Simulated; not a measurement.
# BaInGe: a listed cell, distorted in several ways

Aim: see how energy, forces, stress and gap of BaInGe answer to random distortions, distortions that keep the symmetry. Nothing is relaxed unless a step says so.

Method: DFT PBEsol, scalar-relativistic, plane waves, PAW.

## Step 1: The system as given

It takes space group P3m1 (No. 156, trigonal). Conventional cell: a = 4.713 Å, b = 4.713 Å, c = 5.094 Å, α = 90.00°, β = 90.00°, γ = 120.00°. Ba (site symmetry 3m) has 6 Ge at 3.56 to 3.90 Å and 6 In at 3.63 to 3.83 Å as nearest neighbours. Around In (site symmetry 3m) lie 3 Ge at 2.75 Å. Ge (site symmetry 3m) has 3 In at 2.75 Å as nearest neighbours.

As a file:

```xyz
3
Lattice="4.7126 0.0000 0.0000 -2.3563 4.0812 0.0000 0.0000 0.0000 5.0944" Properties=species:S:1:pos:R:3 pbc="T T T"
Ba    0.0000    0.0000    0.0344
In    0.0000    2.7208    2.7283
Ge    2.3563    1.3604    2.3317
```

The structure comes from the Materials Project (structure only).

## Step 2: A random distortion, cell strained

What differs from the listed cell: strain xx, yy, zz, yz, xz, xy = -1.2, +1.1, -2.6, +1.3, -0.6, +0.2 %; atoms moved by 0.25 Å root mean square, at most 0.30 Å.

input.yaml

```yaml
crystal:
  lattice:
    - [4.6552126338, 0.00923672, -0.0260607457]
    - [-2.3196070827, 4.1202112313, 0.0677190147]
    - [-0.0281718661, 0.068264558, 4.9595729698]
  atoms:
    - { symbol: Ba, position: [0.046278898, 0.0367755704, -0.0194299921] }
    - { symbol: In, position: [0.3151749003, 0.6952437556, 0.5331612736] }
    - { symbol: Ge, position: [0.6385440797, 0.2679806739, 0.4862677556] }
basis:
  ecutwfc: 420
kpoints:
  mp_grid: { grid: [10, 10, 8] }
hamiltonian:
  xc: pbesol
scf:
  occupations: { method: gaussian, width: 0.1 }
output:
  forces: true
  stress: true
  eigenvalues: true
```

Started as:

```
> dft run input.yaml --threads 1 --pin off --max-ram 1331MiB --backend cpu --events-out ev --progress --plain --runs-dir out
```

The log of the run:

```text
Warning: RAYON_NUM_THREADS=1 ignored (pool sized by the plan → 1); use --threads N
Engine: dft, aarch64-unknown-linux-gnu
Pseudopotentials: kind: paw
Pseudopotential: Ba, paw, valence charge 10, recommended cutoff 420 eV (normal), Ba.paw
Pseudopotential: In, paw, valence charge 13, recommended cutoff 420 eV (normal), In.paw
Pseudopotential: Ge, paw, valence charge 14, recommended cutoff 420 eV (normal), Ge.paw
Functional definition: PBEsol
  exchange = pbesol_x
  correlation = pbesol_c
Crystal: 3 atoms, lattice volume = 95.213 Å³
Basis set: ecut = 420 eV, 1865 PW (Γ), exchange–correlation on 64×64×72 points (8 copies of the dense FFT grid, shifted against one another)
Bands: 23, of which v1, the nominal top of the filled ones, is band 19 counted from 1 (18 counted from 0)
Symmetry: 1 space group operations
Space group: P1 (ITA 1), of the structure as read, at distance tolerance 4.6e-5 Å
k-points: 404 of 800 (time reversal used)
Non-local potential: Ba, projectors of the file, l = 0: 3, l = 1: 2, l = 2: 2, l = 3: 2
Non-local potential: In, projectors of the file, l = 0: 2, l = 1: 2, l = 2: 2, l = 3: 2
Non-local potential: Ge, projectors of the file, l = 0: 2, l = 1: 2, l = 2: 3, l = 3: 1
PAW form: soft (Blöchl's): semilocal exchange-correlation on the pseudo side does not see the compensation charge
PAW frozen core: Ba, regenerated for the run's functional, and the local potential with it (the file was generated under x = pbe(κ = 0.804, μ = 0.2195149727645171), c = pbe(β = 0.06672455060314922))
PAW frozen core: In, regenerated for the run's functional, and the local potential with it (the file was generated under x = pbe(κ = 0.804, μ = 0.2195149727645171), c = pbe(β = 0.06672455060314922))
PAW frozen core: Ge, regenerated for the run's functional, and the local potential with it (the file was generated under x = pbe(κ = 0.804, μ = 0.2195149727645171), c = pbe(β = 0.06672455060314922))
PAW one-centre angular grid: Ba, 194 points (default); XC on 64 Gauss nodes
PAW one-centre angular grid: In, 590 points (default); XC on 64 Gauss nodes
PAW one-centre angular grid: Ge, 590 points (default); XC on 64 Gauss nodes
Initial density: superposition of atomic densities (neutral atoms: chi_scale 0, normalization atom), corrected by the library's trained network
Initial wavefunctions: pseudopotential atomic-orbital guess
Functional: x = pbesol(κ = 0.804, μ = 0.12345679012345678), c = pbesol(β = 0.046)
SCF iter   1: F=—  HF=-15642.360061 eV  |F-HF|=—  |Δ(HF+E_count)|=         —  Δρ=3.12e-3  dr2=1.51e-2  ethr=1.77e-3  ⟨swp⟩=7.2  Hψ=51125  notcnv=0
preconditioner: auto → Kerker (q_TF=auto, 2.331 Å⁻¹)  [metal: Δε(μ)=0.001 eV  Ē_g=12.755 eV  σ=0.100 eV  W_gap=0.01  n_scr=20 (ndim 8)  ℏωp=19.0 eV  f_vac=0.000  D(μ)=2.19/eV (n_scr^D=20)]
SCF iter   2: F=—  HF=-15642.356355 eV  |F-HF|=—  |Δ(HF+E_count)|=   3.71e-3  Δρ=1.62e-3  dr2=5.68e-3  ethr=4.07e-5  ⟨swp⟩=1.3  Hψ=14054  notcnv=0
SCF iter   3: F=—  HF=-15642.355169 eV  |F-HF|=—  |Δ(HF+E_count)|=   1.19e-3  Δρ=3.85e-4  dr2=3.22e-4  ethr=1.53e-5  ⟨swp⟩=2.0  Hψ=10962  notcnv=0
SCF iter   4: F=—  HF=-15642.355162 eV  |F-HF|=—  |Δ(HF+E_count)|=   6.62e-6  Δρ=1.70e-4  dr2=4.55e-5  ethr=8.69e-7  ⟨swp⟩=2.4  Hψ=16015  notcnv=0
SCF iter   5: F=—  HF=-15642.355166 eV  |F-HF|=—  |Δ(HF+E_count)|=   3.69e-6  Δρ=1.20e-4  dr2=1.35e-5  ethr=1.23e-7  ⟨swp⟩=2.0  Hψ=16359  notcnv=0
SCF iter   6: F=—  HF=-15642.355154 eV  |F-HF|=—  |Δ(HF+E_count)|=   1.16e-5  Δρ=2.60e-5  dr2=5.85e-7  ethr=3.64e-8  ⟨swp⟩=2.0  Hψ=16329  notcnv=0
SCF iter   7: F=-15642.355154 eV  HF=-15642.355154 eV  |F-HF|=2.21e-8  |Δ(HF+E_count)|=   1.65e-7  Δρ=6.63e-6  dr2=4.67e-8  ethr=2.70e-10  ⟨swp⟩=7.0  Hψ=51942  notcnv=0
SCF 1 converged in 7 iterations: F = -15642.355154 eV  dr2 = 4.67e-8
SCF converged after 7 iterations
Free energy (F): -15642.355154 eV
Harris-Foulkes:  -15642.355154 eV  (|F-HF|=2.21e-8)
Internal energy: -15642.344091 eV  (E = F + TS)
E sigma→0 (E₀):  -15642.349623 eV
Entropy (-TS):   -0.011063 eV (-3.688 meV/atom)
Fermi energy:    8.531419 eV
--- Per-component energies (eV) ---
  E_band       = -242.104774
  E_kinetic    = 523.813385
  E_local      = -4375.209866  (includes V_loc(G=0)·N_el)
  E_nonlocal   = 844.329043
  E_hartree    = 1857.311572
  E_xc         = -456.221720
  E_vxc        = -301.295012  (∫ρ·V_xc dr)
  E_paw        = -11200.707955  (= ΣΔE_a)
  E_vpaw       = -648.371754  (= ΣTr[D̂ρ^β])
  E_aug_tail   = 0.000323  (compensation charges beyond the density's cutoff)
  E_ewald      = -2836.964146
  E_core_change = 1.305272  (= ΣΔE_core)
  E_smearing   = -0.011063  (= −TS)
  E_closure    = 0.000000  (closes the sum)
  Σ components = -15642.355154   (vs F -15642.355154, Δ=0.00e0)
--- Forces (eV/Å), atoms counted from 1 ---
  atom   1  Ba    -0.50350208    -0.21305232     0.51007344
  atom   2  In     0.49645690    -2.79134721    -0.16654349
  atom   3  Ge     0.00704661     3.00436289    -0.34350226
  max |Σ_I F_I| component: 3.66e-5 eV/Å
--- Stress (GPa, compression-positive) ---
       -2.391167       0.263875      -0.219305
        0.263876       6.148966      -1.622333
       -0.219305      -1.622332       0.434306
  P = ⅓ Tr σ = 1.3974 GPa (13.974 kbar)
--- Band table (eV; the first three rows and the last of 404) ---
  k-point 0: bands = ["-19.3637", "-15.8283", "-15.7933", "-15.7487", "-15.7145", "-15.7089", "-6.3092", "-6.1363", "-6.0694", "-6.0164", "-6.0010", "-4.6439", "-4.4783", "-4.4482", "-0.9983", "6.6190", "6.8471", "7.7043", "8.2918", "8.7987", "10.2266", "11.9131", "12.0080"]
  k-point 1: bands = ["-19.3629", "-15.8283", "-15.7933", "-15.7487", "-15.7145", "-15.7088", "-6.3092", "-6.1353", "-6.0718", "-6.0159", "-6.0021", "-4.6906", "-4.4734", "-4.4456", "-0.8995", "6.4915", "6.8444", "7.4122", "8.3333", "9.2456", "9.9559", "11.3837", "11.9006"]
  k-point 2: bands = ["-19.3610", "-15.8283", "-15.7933", "-15.7487", "-15.7146", "-15.7087", "-6.3092", "-6.1330", "-6.0782", "-6.0147", "-6.0043", "-4.7949", "-4.4643", "-4.4380", "-0.6589", "5.9545", "6.9227", "7.3184", "8.4000", "9.5432", "10.0397", "10.8266", "11.2636"]
  k-point 403: bands = ["-19.3428", "-15.8288", "-15.7936", "-15.7489", "-15.7140", "-15.7076", "-6.3026", "-6.1178", "-6.0849", "-6.0212", "-5.9858", "-4.7391", "-4.7191", "-4.5002", "-0.0896", "3.9179", "6.1905", "7.3169", "7.8937", "8.7150", "12.4217", "12.9130", "13.1301"]
```

It took 1.8 min on 1 thread of an Arm CPU, shared host; peak memory 0.91 GiB.

Sizes of the forces (eV/Å): Ba1 0.75, In2 2.84, Ge3 3.02.

## Step 3: A change within the space group

Against the listed cell: strain xx, yy, zz, yz, xz, xy = -0.1, -0.1, -1.6, +0.0, +0.0, +0.0 %; atoms moved by 0.03 Å root mean square, at most 0.04 Å.

input.yaml

```yaml
crystal:
  lattice:
    - [4.7093134224, 0.0, 0.0]
    - [-2.3546567112, 4.0783850582, 0.0]
    - [0.0, 0.0, 5.014388391]
  atoms:
    - { symbol: Ba, position: [0.0, 0.0, 0.0063699312] }
    - { symbol: In, position: [0.33333333, 0.66666667, 0.52854197] }
    - { symbol: Ge, position: [0.66666667, 0.33333333, 0.4650890988] }
basis:
  ecutwfc: 420
kpoints:
  mp_grid: { grid: [12, 12, 8] }
hamiltonian:
  xc: pbesol
scf:
  occupations: { method: gaussian, width: 0.1 }
output:
  forces: true
  stress: true
  eigenvalues: true
  populations: true
```

Started as:

```
> dft run input.yaml --threads 1 --pin off --max-ram 1331MiB --backend cpu --events-out ev --progress --plain --runs-dir out
```

The log of the run:

```text
Warning: RAYON_NUM_THREADS=1 ignored (pool sized by the plan → 1); use --threads N
Engine: dft, aarch64-unknown-linux-gnu
Pseudopotentials: kind: paw
Pseudopotential: Ba, paw, valence charge 10, recommended cutoff 420 eV (normal), Ba.paw
Pseudopotential: In, paw, valence charge 13, recommended cutoff 420 eV (normal), In.paw
Pseudopotential: Ge, paw, valence charge 14, recommended cutoff 420 eV (normal), Ge.paw
Functional definition: PBEsol
  exchange = pbesol_x
  correlation = pbesol_c
Crystal: 3 atoms, lattice volume = 96.308 Å³
Basis set: ecut = 420 eV, 1895 PW (Γ), exchange–correlation on 64×64×72 points (8 copies of the dense FFT grid, shifted against one another)
Bands: 23, of which v1, the nominal top of the filled ones, is band 19 counted from 1 (18 counted from 0)
Symmetry: 6 space group operations
Space group: P3m1 (ITA 156), of the structure as read, at distance tolerance 4.6e-5 Å
k-points: 131 of 1152 (time reversal used)
Non-local potential: Ba, projectors of the file, l = 0: 3, l = 1: 2, l = 2: 2, l = 3: 2
Non-local potential: In, projectors of the file, l = 0: 2, l = 1: 2, l = 2: 2, l = 3: 2
Non-local potential: Ge, projectors of the file, l = 0: 2, l = 1: 2, l = 2: 3, l = 3: 1
PAW form: soft (Blöchl's): semilocal exchange-correlation on the pseudo side does not see the compensation charge
PAW frozen core: Ba, regenerated for the run's functional, and the local potential with it (the file was generated under x = pbe(κ = 0.804, μ = 0.2195149727645171), c = pbe(β = 0.06672455060314922))
PAW frozen core: In, regenerated for the run's functional, and the local potential with it (the file was generated under x = pbe(κ = 0.804, μ = 0.2195149727645171), c = pbe(β = 0.06672455060314922))
PAW frozen core: Ge, regenerated for the run's functional, and the local potential with it (the file was generated under x = pbe(κ = 0.804, μ = 0.2195149727645171), c = pbe(β = 0.06672455060314922))
PAW one-centre angular grid: Ba, 194 points (default); XC on 64 Gauss nodes
PAW one-centre angular grid: In, 590 points (default); XC on 64 Gauss nodes
PAW one-centre angular grid: Ge, 590 points (default); XC on 64 Gauss nodes
Initial density: superposition of atomic densities (neutral atoms: chi_scale 0, normalization atom), corrected by the library's trained network
Initial wavefunctions: pseudopotential atomic-orbital guess
Functional: x = pbesol(κ = 0.804, μ = 0.12345679012345678), c = pbesol(β = 0.046)
SCF iter   1: F=—  HF=-15643.002601 eV  |F-HF|=—  |Δ(HF+E_count)|=         —  Δρ=3.18e-3  dr2=2.47e-2  ethr=1.77e-3  ⟨swp⟩=7.2  Hψ=15459  notcnv=0
preconditioner: auto → Kerker (q_TF=auto, 2.326 Å⁻¹)  [metal: Δε(μ)=0.006 eV  Ē_g=12.690 eV  σ=0.100 eV  W_gap=0.03  n_scr=20 (ndim 8)  ℏωp=18.9 eV  f_vac=0.000  D(μ)=1.89/eV (n_scr^D=8)]
SCF iter   2: F=—  HF=-15642.996060 eV  |F-HF|=—  |Δ(HF+E_count)|=   6.54e-3  Δρ=1.98e-3  dr2=1.11e-2  ethr=6.66e-5  ⟨swp⟩=1.0  Hψ=4063  notcnv=0
SCF iter   3: F=—  HF=-15642.993294 eV  |F-HF|=—  |Δ(HF+E_count)|=   2.77e-3  Δρ=7.08e-4  dr2=4.99e-4  ethr=3.01e-5  ⟨swp⟩=2.0  Hψ=4393  notcnv=0
SCF iter   4: F=—  HF=-15642.993189 eV  |F-HF|=—  |Δ(HF+E_count)|=   1.05e-4  Δρ=2.53e-4  dr2=1.47e-4  ethr=1.35e-6  ⟨swp⟩=2.0  Hψ=4980  notcnv=0
SCF iter   5: F=—  HF=-15642.993161 eV  |F-HF|=—  |Δ(HF+E_count)|=   2.79e-5  Δρ=1.06e-4  dr2=2.38e-5  ethr=3.98e-7  ⟨swp⟩=2.0  Hψ=5275  notcnv=0
SCF iter   6: F=—  HF=-15642.993170 eV  |F-HF|=—  |Δ(HF+E_count)|=   8.24e-6  Δρ=8.65e-5  dr2=7.10e-6  ethr=6.43e-8  ⟨swp⟩=2.0  Hψ=5313  notcnv=0
SCF iter   7: F=—  HF=-15642.993165 eV  |F-HF|=—  |Δ(HF+E_count)|=   4.96e-6  Δρ=1.44e-5  dr2=3.79e-7  ethr=1.92e-8  ⟨swp⟩=2.0  Hψ=5299  notcnv=0
SCF iter   8: F=-15642.993165 eV  HF=-15642.993165 eV  |F-HF|=1.32e-8  |Δ(HF+E_count)|=   4.31e-8  Δρ=4.03e-6  dr2=4.28e-8  ethr=2.70e-10  ⟨swp⟩=5.6  Hψ=13728  notcnv=0
SCF 1 converged in 8 iterations: F = -15642.993165 eV  dr2 = 4.28e-8
SCF converged after 8 iterations
Free energy (F): -15642.993165 eV
Harris-Foulkes:  -15642.993165 eV  (|F-HF|=1.32e-8)
Internal energy: -15642.983764 eV  (E = F + TS)
E sigma→0 (E₀):  -15642.988465 eV
Entropy (-TS):   -0.009400 eV (-3.133 meV/atom)
Fermi energy:    8.470771 eV
--- Per-component energies (eV) ---
  E_band       = -244.537939
  E_kinetic    = 521.760275
  E_local      = -4332.228797  (includes V_loc(G=0)·N_el)
  E_nonlocal   = 844.041790
  E_hartree    = 1835.489507
  E_xc         = -455.138560
  E_vxc        = -299.934020  (∫ρ·V_xc dr)
  E_paw        = -11201.160969  (= ΣΔE_a)
  E_vpaw       = -649.154329  (= ΣTr[D̂ρ^β])
  E_aug_tail   = 0.000343  (compensation charges beyond the density's cutoff)
  E_ewald      = -2857.052626
  E_core_change = 1.305272  (= ΣΔE_core)
  E_smearing   = -0.009400  (= −TS)
  E_closure    = -0.000000  (closes the sum)
  Σ components = -15642.993165   (vs F -15642.993165, Δ=0.00e0)
--- Forces (eV/Å), atoms counted from 1 ---
  atom   1  Ba     0.00000000    -0.00000000    -0.00075444
  atom   2  In    -0.00000000     0.00000000     0.09177840
  atom   3  Ge     0.00000000    -0.00000000    -0.09101610
  max |Σ_I F_I| component: 7.86e-6 eV/Å
--- Stress (GPa, compression-positive) ---
       -2.609604      -0.000000      -0.000000
       -0.000000      -2.609604       0.000000
       -0.000000       0.000000      -1.094258
  P = ⅓ Tr σ = -2.1045 GPa (-21.045 kbar)
--- Band table (eV; the first three rows and the last of 131) ---
  k-point 0: bands = ["-19.5331", "-15.8889", "-15.8889", "-15.8362", "-15.8362", "-15.8270", "-6.0928", "-6.0928", "-6.0460", "-5.9928", "-5.9928", "-4.8185", "-4.6046", "-4.6046", "-1.0304", "6.4965", "7.3569", "7.3569", "7.7489", "8.6956", "11.1610", "11.1610", "12.0154"]
  k-point 1: bands = ["-19.5325", "-15.8889", "-15.8889", "-15.8362", "-15.8362", "-15.8269", "-6.0915", "-6.0915", "-6.0457", "-5.9947", "-5.9947", "-4.8570", "-4.6024", "-4.6024", "-0.9423", "6.3120", "7.4110", "7.4110", "7.4575", "9.1953", "10.6696", "10.6696", "12.0882"]
  k-point 2: bands = ["-19.5309", "-15.8888", "-15.8888", "-15.8363", "-15.8363", "-15.8268", "-6.0883", "-6.0883", "-6.0451", "-5.9995", "-5.9995", "-4.9449", "-4.5973", "-4.5973", "-0.7265", "5.7803", "7.3451", "7.5546", "7.5546", "9.9808", "10.1048", "10.1048", "11.4588"]
  k-point 130: bands = ["-19.5125", "-15.8901", "-15.8892", "-15.8365", "-15.8360", "-15.8257", "-6.1040", "-6.0662", "-6.0398", "-5.9975", "-5.9968", "-4.8574", "-4.7894", "-4.7342", "0.3799", "2.5253", "5.8713", "7.3673", "7.9852", "11.1352", "11.5605", "11.5787", "12.7434"]
--- Löwdin populations: 3 sites ---
  site symbol       q [e]
     0     Ba      8.2672
     1     In     13.6672
     2     Ge     14.7177
  spilling = 0.009403 (of n_electrons = 37.000000)
```

Run time: 44 s. Hardware: 1 thread of an Arm CPU, shared host; peak memory 0.51 GiB.

By site:

```csv
atom,Löwdin electrons
Ba1,8.27
In2,13.67
Ge3,14.72
```

The Löwdin counts miss 0.35 of the 37 electrons, which the atomic orbitals do not span, so they are no charges.

[end of part 1 of 2]
